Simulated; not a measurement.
# NaVF3: one candidate structure

Aim: relax NaVF3 from this start, structure listed in a database for this formula (Pm-3m, No. 221), and see where it ends.

Method: DFT PBE, scalar-relativistic, plane waves, PAW.

## Step 1: The starting structure

The structure is cubic, space group Pm-3m (No. 221). Conventional cell: a = 4.168 Å, b = 4.168 Å, c = 4.168 Å, α = 90.00°, β = 90.00°, γ = 90.00°. Around Na (site symmetry m-3m) lie 12 F at 2.95 Å. V (site symmetry m-3m) has 6 F at 2.08 Å as nearest neighbours. F (site symmetry 4/mmm) is surrounded by 2 V at 2.08 Å and 4 Na at 2.95 Å.

Structure file:

```cif
data_structure
_symmetry_space_group_name_H-M 'Pm-3m'
_symmetry_Int_Tables_number 221
_cell_length_a 4.1678
_cell_length_b 4.1678
_cell_length_c 4.1678
_cell_angle_alpha 90.000
_cell_angle_beta 90.000
_cell_angle_gamma 90.000
_cell_volume 72.40
loop_
_atom_site_label
_atom_site_type_symbol
_atom_site_symmetry_multiplicity
_atom_site_Wyckoff_symbol
_atom_site_fract_x
_atom_site_fract_y
_atom_site_fract_z
_atom_site_occupancy
Na1 Na 1 a 0.00000 0.00000 0.00000 1
V1 V 1 b 0.50000 0.50000 0.50000 1
F1 F 3 c 0.00000 0.50000 0.50000 1
```

## Step 2: Quick check of gap, pressure and forces

input.yaml reads:

```yaml
crystal:
  lattice:
    - [4.167837, 0.0, 0.0]
    - [0.0, 4.167837, 0.0]
    - [0.0, 0.0, 4.167837]
  atoms:
    - { symbol: Na, position: [0.0, 0.0, 0.0] }
    - { symbol: V, position: [0.5, 0.5, 0.5], spin: 2.0 }
    - { symbol: F, position: [0.0, 0.5, 0.5] }
    - { symbol: F, position: [0.5, 0.0, 0.5] }
    - { symbol: F, position: [0.5, 0.5, 0.0] }
basis:
  ecutwfc: 420
kpoints:
  mp_grid: { grid: [4, 4, 4] }
hamiltonian:
  xc: pbe
scf:
  occupations: { method: gaussian, width: 0.1 }
  lower_state_search: "off"
output:
  forces: true
  stress: true
  eigenvalues: true
  populations: true
magnetization:
  spin_polarized: true
```

Run with:

```bash
$ dft run input.yaml --threads 1 --pin off --max-ram 2560MiB --backend cpu --events-out ev --progress --plain --runs-dir out
```

The program printed, cut to the lines that bear on the results:

```text
Warning: RAYON_NUM_THREADS=1 ignored (pool sized by the plan → 1); use --threads N
[...]
Pseudopotentials: kind: paw
Pseudopotential: Na, paw, valence charge 9, recommended cutoff 420 eV (normal), Na.paw
Pseudopotential: V, paw, valence charge 13, recommended cutoff 420 eV (normal), V.paw
Pseudopotential: F, paw, valence charge 7, recommended cutoff 420 eV (normal), F.paw
Functional definition: PBE
[...]
Crystal: 5 atoms, lattice volume = 72.399 Å³
Basis set: ecut = 420 eV, 1365 PW (Γ), exchange–correlation on 60×60×60 points (8 copies of the dense FFT grid, shifted against one another)
Bands: 28, of which v1, the nominal top of the filled ones, is band 22 counted from 1 (21 counted from 0)
Symmetry: 48 space group operations
Space group: Pm-3m (ITA 221), of the structure as read, at distance tolerance 4.2e-5 Å
Magnetic group: BNS 221.92 (UNI 1594), of the structure as read, at distance tolerance 4.2e-5 Å
k-points: 10 of 64
[...]
Starting moments: Σ|m| = 2 μB on 1 of 5 sites
[...]
SCF iter   1: F=—  HF=-6839.904002 eV  |F-HF|=—  |Δ(HF+E_count)|=         —  Δρ=2.06e-1 (↑2.06e-1 ↓1.91e-1)  dr2=1.22e2  dr2_m=4.94e-1  M=2.919 μB ∫|m|=2.964 μB  β_m=1.00  ethr=3.10e-3  ⟨swp⟩=5.2  Hψ=2114  notcnv=0
[...]
spin=Collinear: Kerker preconditioning applied to the charge; magnetization (m = ρ↑ − ρ↓) channel mixes plain (no charge-response kernel on spin).
[...]
SCF converged after 13 iterations
an eigenvalue changed by more than its tolerance at an iteration that met the thresholds in force, so the SCF went on 1 time: the last check found none over its tolerance
Magnetization: 2.9688 μB (22.9844 up, 20.0156 down)
Absolute magnetization: 3.0175 μB (∫|ρ↑−ρ↓|, with the PAW one-centre terms)
Spin contamination: 0.0039 ħ² per cell (⟨S²⟩ above its minimum at these occupations)
Per-site moments (μB) at R_I (Å): [(0.0013296656041418202, 1.215681144801831), (2.2143601775562085, 0.8596163812500001), (0.031474040365317126, 0.8596163812500001), (0.031474040365316674, 0.8596163812500001), (0.031474040365316217, 0.8596163812500001)]
Free energy (F): -6828.058307 eV
[...]
E sigma→0 (E₀):  -6828.056656 eV
Entropy (-TS):   -0.003301 eV (-0.660 meV/atom)
Fermi energy:    7.358775 eV
[...]
--- Forces (eV/Å), atoms counted from 1 ---
  atom   1  Na    -0.00000000     0.00000000     0.00000000
  atom   2  V      0.00000000    -0.00000000     0.00000000
  atom   3  F      0.00000000    -0.00000000    -0.00000000
  atom   4  F     -0.00000000    -0.00000000    -0.00000000
  atom   5  F      0.00000000    -0.00000000     0.00000000
[...]
--- Stress (GPa, compression-positive) ---
       -2.432386      -0.000000       0.000000
       -0.000000      -2.432386       0.000000
        0.000000       0.000000      -2.432386
  P = ⅓ Tr σ = -2.4324 GPa (-24.324 kbar)
--- Band table (eV; the first three rows and the last of 20) ---
[...]
--- Löwdin populations: 5 sites ---
  site symbol       q [e]    m [muB]
     0     Na      8.2098    -0.0002
     1      V     11.8506     2.8800
     2      F      7.6069     0.0247
     3      F      7.6069     0.0247
     4      F      7.6069     0.0247
  spilling = 0.002766 (of n_electrons = 43.000000)
```

Run time: 3.8 s. Hardware: 1 thread of Arm Neoverse V2, shared host; peak memory 0.32 GiB.

Per atom:

| atom | moment in the atom's sphere (μB) | Löwdin electrons |
| --- | --- | --- |
| Na1 | 0.00 | 8.21 |
| V2 | 2.21 | 11.85 |
| F3 | 0.03 | 7.61 |
| F4 | 0.03 | 7.61 |
| F5 | 0.03 | 7.61 |

The probe gives pressure -2.4 GPa, largest force 0.00 eV/Å, gap on this mesh none (metal). The gap decides the next run's mesh: 10×10×10 points.

## Step 3: Relaxing cell and atoms

input.yaml reads:

```yaml
crystal:
  lattice:
    - [4.167837, 0.0, 0.0]
    - [0.0, 4.167837, 0.0]
    - [0.0, 0.0, 4.167837]
  atoms:
    - { symbol: Na, position: [0.0, 0.0, 0.0] }
    - { symbol: V, position: [0.5, 0.5, 0.5], spin: 2.44 }
    - { symbol: F, position: [0.0, 0.5, 0.5] }
    - { symbol: F, position: [0.5, 0.0, 0.5] }
    - { symbol: F, position: [0.5, 0.5, 0.0] }
basis:
  ecutwfc: 420
kpoints:
  mp_grid: { grid: [10, 10, 10] }
hamiltonian:
  xc: pbe
scf:
  occupations: { method: gaussian, width: 0.1 }
output:
  forces: true
  stress: true
  eigenvalues: true
  populations: true
magnetization:
  spin_polarized: true
relax:
  adjacent_minimum: "off"
  f_tol: 0.01
  max_steps: 80
  cell: { stress_tol: 0.05 }
```

Run with:

```bash
$ dft run input.yaml --threads 1 --pin off --max-ram 2560MiB --backend cpu --events-out ev --progress --plain --runs-dir out
```

The program printed:

```text
Warning: RAYON_NUM_THREADS=1 ignored (pool sized by the plan → 1); use --threads N
Engine: dft, aarch64-unknown-linux-gnu
[... 5 set-up lines as earlier in the session ...]
  parameter kappa = 0.804
  parameter beta = 0.06672455060314922
  exchange = pbe_x(kappa = kappa, mu = beta*pi^2/3)
  correlation = pbe_c(beta = beta)
Crystal: 5 atoms, lattice volume = 72.399 Å³
Basis set: ecut = 420 eV, 1365 PW (Γ), exchange–correlation on 60×60×60 points (8 copies of the dense FFT grid, shifted against one another)
Bands: 28, of which v1, the nominal top of the filled ones, is band 22 counted from 1 (21 counted from 0)
[... 2 set-up lines as earlier in the session ...]
Magnetic group: BNS 221.92 (UNI 1594), of the structure as read, at distance tolerance 4.2e-5 Å
k-points: 56 of 1000
Non-local potential: Na, projectors of the file, l = 0: 3, l = 1: 2, l = 2: 1
Non-local potential: V, projectors of the file, l = 0: 3, l = 1: 2, l = 2: 3, l = 3: 1
Non-local potential: F, projectors of the file, l = 0: 2, l = 1: 2, l = 2: 1
PAW form: soft (Blöchl's): semilocal exchange-correlation on the pseudo side does not see the compensation charge
PAW one-centre angular grid: Na, 110 points (default); XC on 64 Gauss nodes
PAW one-centre angular grid: V, 590 points (default); XC on 64 Gauss nodes
PAW one-centre angular grid: F, 110 points (default); XC on 64 Gauss nodes
Initial density: superposition of atomic densities (chi_scale 0.1, normalization cell, long waves kept (reshape's long-wave potential 0.02 eV rms))
Starting moments: Σ|m| = 2.44 μB on 1 of 5 sites
Initial wavefunctions: pseudopotential atomic-orbital guess
Functional: x = pbe(κ = 0.804, μ = 0.2195149727645171), c = pbe(β = 0.06672455060314922)
SCF iter   1: F=—  HF=-6833.161879 eV  |F-HF|=—  |Δ(HF+E_count)|=         —  Δρ=1.32e-1 (↑1.32e-1 ↓9.09e-2)  dr2=3.02e1  dr2_m=9.00e-1  M=3.000 μB ∫|m|=3.059 μB  β_m=0.30  ethr=3.10e-3  ⟨swp⟩=5.2  Hψ=11537  notcnv=0
Mixer restart at iter 1: flushing history
preconditioner: auto → Kerker (q_TF=auto, 2.501 Å⁻¹)  [metal: Δε(μ)=0.002 eV  Ē_g=10.868 eV  σ=0.100 eV  W_gap=0.01  n_scr=18 (ndim 8)  ℏωp=22.7 eV  f_vac=0.013  D(μ)=2.17/eV (n_scr^D=18)]
spin=Collinear: Kerker preconditioning applied to the charge; magnetization (m = ρ↑ − ρ↓) channel mixes plain (no charge-response kernel on spin).
SCF iter   2: F=—  HF=-6829.698484 eV  |F-HF|=—  |Δ(HF+E_count)|=    3.46e0  Δρ=6.48e-2 (↑6.48e-2 ↓3.43e-2)  dr2=6.88e0  dr2_m=3.70e-1  M=3.000 μB ∫|m|=3.044 μB  β_m=0.41  ethr=3.10e-3  ⟨swp⟩=3.0  Hψ=7489  notcnv=0  defer=132
preconditioner: auto → Resta (q_TF=auto, 2.501 Å⁻¹)  ε∞=7.3  [insulator: Δε(μ)=0.188 eV  Ē_g=7.971 eV  σ=0.100 eV  W_gap=0.81  n_scr=18 (ndim 8)  ℏωp=20.0 eV  f_vac=0.024  D(μ)=0.23/eV (n_scr^D=0)  ε∞_Penn≈7.3]
spin=Collinear: Resta preconditioning applied to the charge; magnetization (m = ρ↑ − ρ↓) channel mixes plain (no charge-response kernel on spin).
SCF iter   3: F=—  HF=-6828.381760 eV  |F-HF|=—  |Δ(HF+E_count)|=    1.32e0  Δρ=2.26e-2 (↑2.26e-2 ↓1.42e-2)  dr2=1.11e0  dr2_m=3.93e-2  M=3.000 μB ∫|m|=3.041 μB  β_m=0.61  ethr=3.10e-3  ⟨swp⟩=3.0  Hψ=7249  notcnv=0  defer=138
SCF iter   4: F=—  HF=-6828.012596 eV  |F-HF|=—  |Δ(HF+E_count)|=   3.69e-1  Δρ=1.05e-2 (↑1.05e-2 ↓6.18e-3)  dr2=1.19e-1  dr2_m=1.04e-2  M=2.977 μB ∫|m|=3.019 μB  β_m=0.80  ethr=2.59e-3  ⟨swp⟩=2.7  Hψ=5510  notcnv=0  defer=148
SCF iter   5: F=—  HF=-6828.050537 eV  |F-HF|=—  |Δ(HF+E_count)|=         —  Δρ=2.21e-3 (↑1.96e-3 ↓2.21e-3)  dr2=1.17e-2  dr2_m=6.91e-5  M=2.969 μB ∫|m|=3.011 μB  β_m=0.80  ethr=2.76e-4  ⟨swp⟩=2.3  Hψ=6589  notcnv=0  defer=150
Mixer restart at iter 5: flushing history
SCF iter   6: F=—  HF=-6828.052385 eV  |F-HF|=—  |Δ(HF+E_count)|=   1.85e-3  Δρ=1.49e-3 (↑1.49e-3 ↓1.12e-3)  dr2=3.63e-3  dr2_m=1.86e-4  M=2.975 μB ∫|m|=3.018 μB  β_m=0.83  ethr=2.72e-5  ⟨swp⟩=2.5  Hψ=5132  notcnv=0  defer=150
SCF iter   7: F=—  HF=-6828.053162 eV  |F-HF|=—  |Δ(HF+E_count)|=   7.76e-4  Δρ=7.82e-4 (↑7.82e-4 ↓7.56e-4)  dr2=1.45e-3  dr2_m=1.93e-6  M=2.976 μB ∫|m|=3.018 μB  β_m=0.82  ethr=8.44e-6  ⟨swp⟩=2.3  Hψ=5662  notcnv=0  defer=150
SCF iter   8: F=—  HF=-6828.053559 eV  |F-HF|=—  |Δ(HF+E_count)|=   3.97e-4  Δρ=2.02e-4 (↑1.79e-4 ↓2.02e-4)  dr2=1.06e-4  dr2_m=6.82e-7  M=2.979 μB ∫|m|=3.020 μB  β_m=0.86  ethr=3.37e-6  ⟨swp⟩=2.1  Hψ=4707  notcnv=0  defer=150
SCF iter   9: F=—  HF=-6828.053611 eV  |F-HF|=—  |Δ(HF+E_count)|=   5.22e-5  Δρ=9.05e-5 (↑9.05e-5 ↓6.46e-5)  dr2=1.01e-5  dr2_m=1.16e-6  M=2.978 μB ∫|m|=3.020 μB  β_m=0.87  ethr=2.47e-7  ⟨swp⟩=2.0  Hψ=5507  notcnv=0  defer=150
SCF iter  10: F=—  HF=-6828.052260 eV  |F-HF|=—  |Δ(HF+E_count)|=   1.35e-3  Δρ=5.49e-5 (↑5.49e-5 ↓5.02e-5)  dr2=4.11e-6  dr2_m=1.69e-7  M=2.978 μB ∫|m|=3.020 μB  β_m=0.93  ethr=2.35e-8  ⟨swp⟩=2.0  Hψ=5626  notcnv=0  defer=150
SCF iter  11: F=—  HF=-6828.052262 eV  |F-HF|=—  |Δ(HF+E_count)|=   1.70e-6  Δρ=1.91e-5 (↑1.91e-5 ↓6.78e-6)  dr2=5.87e-7  dr2_m=3.65e-8  M=2.978 μB ∫|m|=3.020 μB  β_m=0.97  ethr=9.57e-9  ⟨swp⟩=2.0  Hψ=5460  notcnv=0  defer=150
SCF iter  12: F=—  HF=-6828.052262 eV  |F-HF|=—  |Δ(HF+E_count)|=   1.61e-7  Δρ=9.70e-6 (↑9.70e-6 ↓6.93e-6)  dr2=1.06e-7  dr2_m=8.07e-9  M=2.978 μB ∫|m|=3.020 μB  β_m=0.85  ethr=1.37e-9  ⟨swp⟩=2.0  Hψ=5318  notcnv=0  defer=150
iter 13 did not close the SCF: its close was put off until two iterations running show no level that it waits for move by more than its bar (scf_convergence_deferred on its scf_iter line)
SCF iter  13: F=-6828.052262 eV  HF=-6828.052262 eV  |F-HF|=4.35e-10  |Δ(HF+E_count)|=  3.93e-10  Δρ=2.54e-6 (↑2.54e-6 ↓2.35e-6)  dr2=1.49e-8  dr2_m=3.73e-10  M=2.978 μB ∫|m|=3.020 μB  β_m=0.93  ethr=2.33e-10  ⟨swp⟩=6.8  Hψ=11959  notcnv=0
iter 14 did not close the SCF: its close was put off until two iterations running show no level that it waits for move by more than its bar (scf_convergence_deferred on its scf_iter line)
SCF iter  14: F=-6828.052262 eV  HF=-6828.052262 eV  |F-HF|=1.01e-10  |Δ(HF+E_count)|=   5.65e-9  Δρ=5.06e-7 (↑5.06e-7 ↓3.74e-7)  dr2=5.41e-10  dr2_m=1.60e-11  M=2.978 μB ∫|m|=3.020 μB  β_m=0.96  ethr=3.47e-11  ⟨swp⟩=1.1  Hψ=8048  notcnv=0
SCF iter  15: F=-6828.052262 eV  HF=-6828.052262 eV  |F-HF|=4.55e-12  |Δ(HF+E_count)|=  9.00e-11  Δρ=7.14e-8 (↑7.14e-8 ↓5.08e-8)  dr2=1.90e-11  dr2_m=5.84e-13  M=2.978 μB ∫|m|=3.020 μB  ethr=1.26e-12  ⟨swp⟩=1.0  Hψ=8954  notcnv=0
SCF 1 converged in 15 iterations: F = -6828.052262 eV  dr2 = 1.90e-11
relax step   1: F+E_penalty+E_count = -6828.05226198 eV  Δ(F+E_penalty+E_count) = +0.000e0 eV  max|allowed force component| = 7.779e-29 eV/Å  Δτ_max = 0.0000 Å  P = -2.437 GPa  Ω = 72.399 Å³  (15 SCF iters, dr2 threshold 1.00e-7 eV, accepted)
[... 16 lines left out ...]
relax step   2: F+E_penalty+E_count = -6828.07382827 eV  Δ(F+E_penalty+E_count) = -2.157e-2 eV  max|allowed force component| = 9.217e-30 eV/Å  Δτ_max = 0.0000 Å  P = -0.950 GPa  Ω = 70.848 Å³  energy of the carried Pulay correction = +5.053e-3 eV  (8 SCF iters, dr2 threshold 5.00e-7 eV, accepted)
[... 11 lines left out ...]
relax step   3: F+E_penalty+E_count = -6828.07972900 eV  Δ(F+E_penalty+E_count) = -5.901e-3 eV  max|allowed force component| = 1.887e-29 eV/Å  Δτ_max = 0.0000 Å  P = +0.045 GPa  Ω = 69.891 Å³  energy of the carried Pulay correction = +8.223e-3 eV  (7 SCF iters, dr2 threshold 5.00e-7 eV, accepted)
[... 13 lines left out ...]
relax step   4: F+E_penalty+E_count = -6828.07312667 eV  Δ(F+E_penalty+E_count) = +6.602e-3 eV  max|allowed force component| = 2.449e-29 eV/Å  Δτ_max = 0.0000 Å  P = -0.167 GPa  Ω = 69.891 Å³  stress off target by 1.67e-1 GPa  SCF on the basis re-selected at this cell (its energy is not comparable with the rows above)  (9 SCF iters)
[... 12 lines left out ...]
relax step   5: F+E_penalty+E_count = -6828.07372692 eV  Δ(F+E_penalty+E_count) = -6.002e-4 eV  max|allowed force component| = 1.884e-29 eV/Å  Δτ_max = 0.0000 Å  P = +0.002 GPa  Ω = 69.733 Å³  energy of the carried Pulay correction = +5.185e-4 eV  (7 SCF iters, dr2 threshold 6.96e-8 eV, accepted)
[... 9 lines left out ...]
relax step   6: F+E_penalty+E_count = -6828.07331923 eV  Δ(F+E_penalty+E_count) = +4.077e-4 eV  max|allowed force component| = 7.297e-30 eV/Å  Δτ_max = 0.0000 Å  P = -0.007 GPa  Ω = 69.733 Å³  stress off target by 7.25e-3 GPa  SCF on the basis re-selected at this cell (its energy is not comparable with the rows above)  (6 SCF iters)
basis re-selected at this cell: Δ(F+E_penalty+E_count) = +4.077e-4 eV, ΔP = -0.009 GPa vs the last step (what re-selecting the basis moved, of the pressure what is left beyond the Pulay correction that the steps carried, after the strain that the cell walked since its last selection, with what the two solves' SCF thresholds leave and, on support functions, any second-order correction that the steps lacked; it is no measure of the basis error at this ecutwfc). This SCF's stress stands 7.25e-3 GPa from its target on what of the cell is left free (relax.cell.stress_tol is 5.00e-2 GPa) and its largest allowed force component is 7.30e-30 eV/Å (relax.f_tol is 1.00e-2 eV/Å): within both
SCF converged after 6 iterations
Magnetization: 2.9696 μB (22.9848 up, 20.0152 down)
Absolute magnetization: 3.0120 μB (∫|ρ↑−ρ↓|, with the PAW one-centre terms)
Spin contamination: 0.0039 ħ² per cell (⟨S²⟩ above its minimum at these occupations)
Per-site moments (μB) at R_I (Å): [(0.0040690470957986695, 1.200573587097278), (2.182313230156674, 0.8489337247499433), (0.03391546796338021, 0.8489337247499433), (0.033915467963379346, 0.8489337247499433), (0.03391546796338, 0.8489337247499433)]
Free energy (F): -6828.073319 eV
Harris-Foulkes:  -6828.073319 eV  (|F-HF|=1.64e-11)
Internal energy: -6828.068380 eV  (E = F + TS)
E sigma→0 (E₀):  -6828.070850 eV
Entropy (-TS):   -0.004939 eV (-0.988 meV/atom)
Fermi energy:    7.808366 eV
--- Per-component energies (eV) ---
  E_band       = -577.442125
  E_kinetic    = 1075.410567
  E_local      = -4484.967921  (includes V_loc(G=0)·N_el)
  E_nonlocal   = 297.594369
  E_hartree    = 1748.810220
  E_xc         = -407.273064
  E_vxc        = -520.021701  (∫ρ·V_xc dr)
  E_paw        = -1982.723836  (= ΣΔE_a)
  E_vpaw       = -443.084272  (= ΣTr[D̂ρ^β])
  E_aug_tail   = 0.006554  (compensation charges beyond the density's cutoff)
  E_ewald      = -3074.925270
  E_smearing   = -0.004939  (= −TS)
  E_closure    = -0.000000  (closes the sum)
  Σ components = -6828.073319   (vs F -6828.073319, Δ=0.00e0)
--- Forces (eV/Å), atoms counted from 1 ---
  atom   1  Na     0.00000000    -0.00000000    -0.00000000
  atom   2  V      0.00000000     0.00000000    -0.00000000
  atom   3  F      0.00000000     0.00000000    -0.00000000
  atom   4  F      0.00000000     0.00000000     0.00000000
  atom   5  F      0.00000000     0.00000000    -0.00000000
  max |Σ_I F_I| component: 2.66e-29 eV/Å
--- Stress (GPa, compression-positive) ---
       -0.007253      -0.000000       0.000000
       -0.000000      -0.007253      -0.000000
        0.000000      -0.000000      -0.007253
  P = ⅓ Tr σ = -0.0073 GPa (-0.073 kbar)
--- Band table (eV; the first three rows and the last of 112) ---
  k-point 0 ↑: bands = ["-57.4977", "-46.7299", "-31.4388", "-31.4388", "-31.4388", "-18.6333", "-18.6333", "-18.6333", "-18.2744", "-17.8528", "-17.8528", "-0.3523", "-0.3523", "-0.3523", "1.0665", "1.0665", "1.0665", "1.2008", "1.2008", "1.2008", "6.6572", "6.6572", "6.6572", "7.2971", "8.6415", "8.6415", "14.9658", "14.9658"]
[... 3 lines left out ...]
--- Relaxed structure (4 steps of the walk, 4 accepted, 2 SCFs on fresh bases) ---
  F+E_penalty+E_count = -6828.07331923 eV   max|allowed force component| = 7.297e-30 eV/Å   (the final SCF, on the basis selected at the relaxed cell)
  cell:  # Å, volume = 69.7332 Å³
    - [4.116042301817907, -7.864213939581212e-34, 0.0]
    - [-8.506190587710292e-34, 4.116042301817907, 2.5679065925163143e-34]
    - [2.5679065925163143e-34, 2.5679065925163143e-34, 4.116042301817907]
  atoms:
    - { symbol: Na, position: [1.193741267533958e-35, 8.664251135442409e-37, 8.664251134862783e-37] }
    - { symbol: V, position: [0.5, 0.5, 0.5] }
    - { symbol: F, position: [-4.428395024104265e-36, 0.5, 0.5] }
    - { symbol: F, position: [0.5, 5.054146495609544e-37, 0.5] }
    - { symbol: F, position: [0.5, 0.5, -2.1660627839871475e-37] }
--- Löwdin populations: 5 sites ---
  site symbol       q [e]    m [muB]
     0     Na      8.2194     0.0085
     1      V     11.8658     2.8632
     2      F      7.5993     0.0274
     3      F      7.5993     0.0274
     4      F      7.5993     0.0274
  spilling = 0.002720 (of n_electrons = 43.000000)
```

Wall time 76 s (1 thread of Arm Neoverse V2, shared host); peak memory 0.47 GiB.

The steps of the relaxation:

```
step  E - E(step 1) (eV/cell)  largest force component (eV/Å)  pressure (GPa)  volume (Å³)
   1                   0.0000                          0.0000           -2.44        72.40
   2                  -0.0216                          0.0000           -0.95        70.85
   3                  -0.0275                          0.0000            0.04        69.89
   4                  -0.0209                          0.0000           -0.17        69.89
   5                  -0.0215                          0.0000            0.00        69.73
   6                  -0.0211                          0.0000           -0.01        69.73
```

Step 1 is the start. Steps 4, 6 each repeat the geometry before them on a plane-wave basis chosen anew, so the energy can jump there without any move.

|  | before | after | change |
| --- | --- | --- | --- |
| a (Å) | 4.168 | 4.116 | -1.2 % |
| b (Å) | 4.168 | 4.116 | -1.2 % |
| c (Å) | 4.168 | 4.116 | -1.2 % |
| volume (Å³/atom) | 14.48 | 13.95 | -3.7 % |
| shortest distance (Å) | 2.084 | 2.058 | -1.2 % |
| space group (0.01 Å) | Pm-3m | Pm-3m | same |

Forces and stress were held to the start's 48 operations: a distortion of lower symmetry was not tested.

Per atom:

| atom | moment in the atom's sphere (μB) | Löwdin electrons |
| --- | --- | --- |
| Na1 | 0.00 | 8.22 |
| V2 | 2.18 | 11.87 |
| F3 | 0.03 | 7.60 |
| F4 | 0.03 | 7.60 |
| F5 | 0.03 | 7.60 |

[end of part 1 of 2]
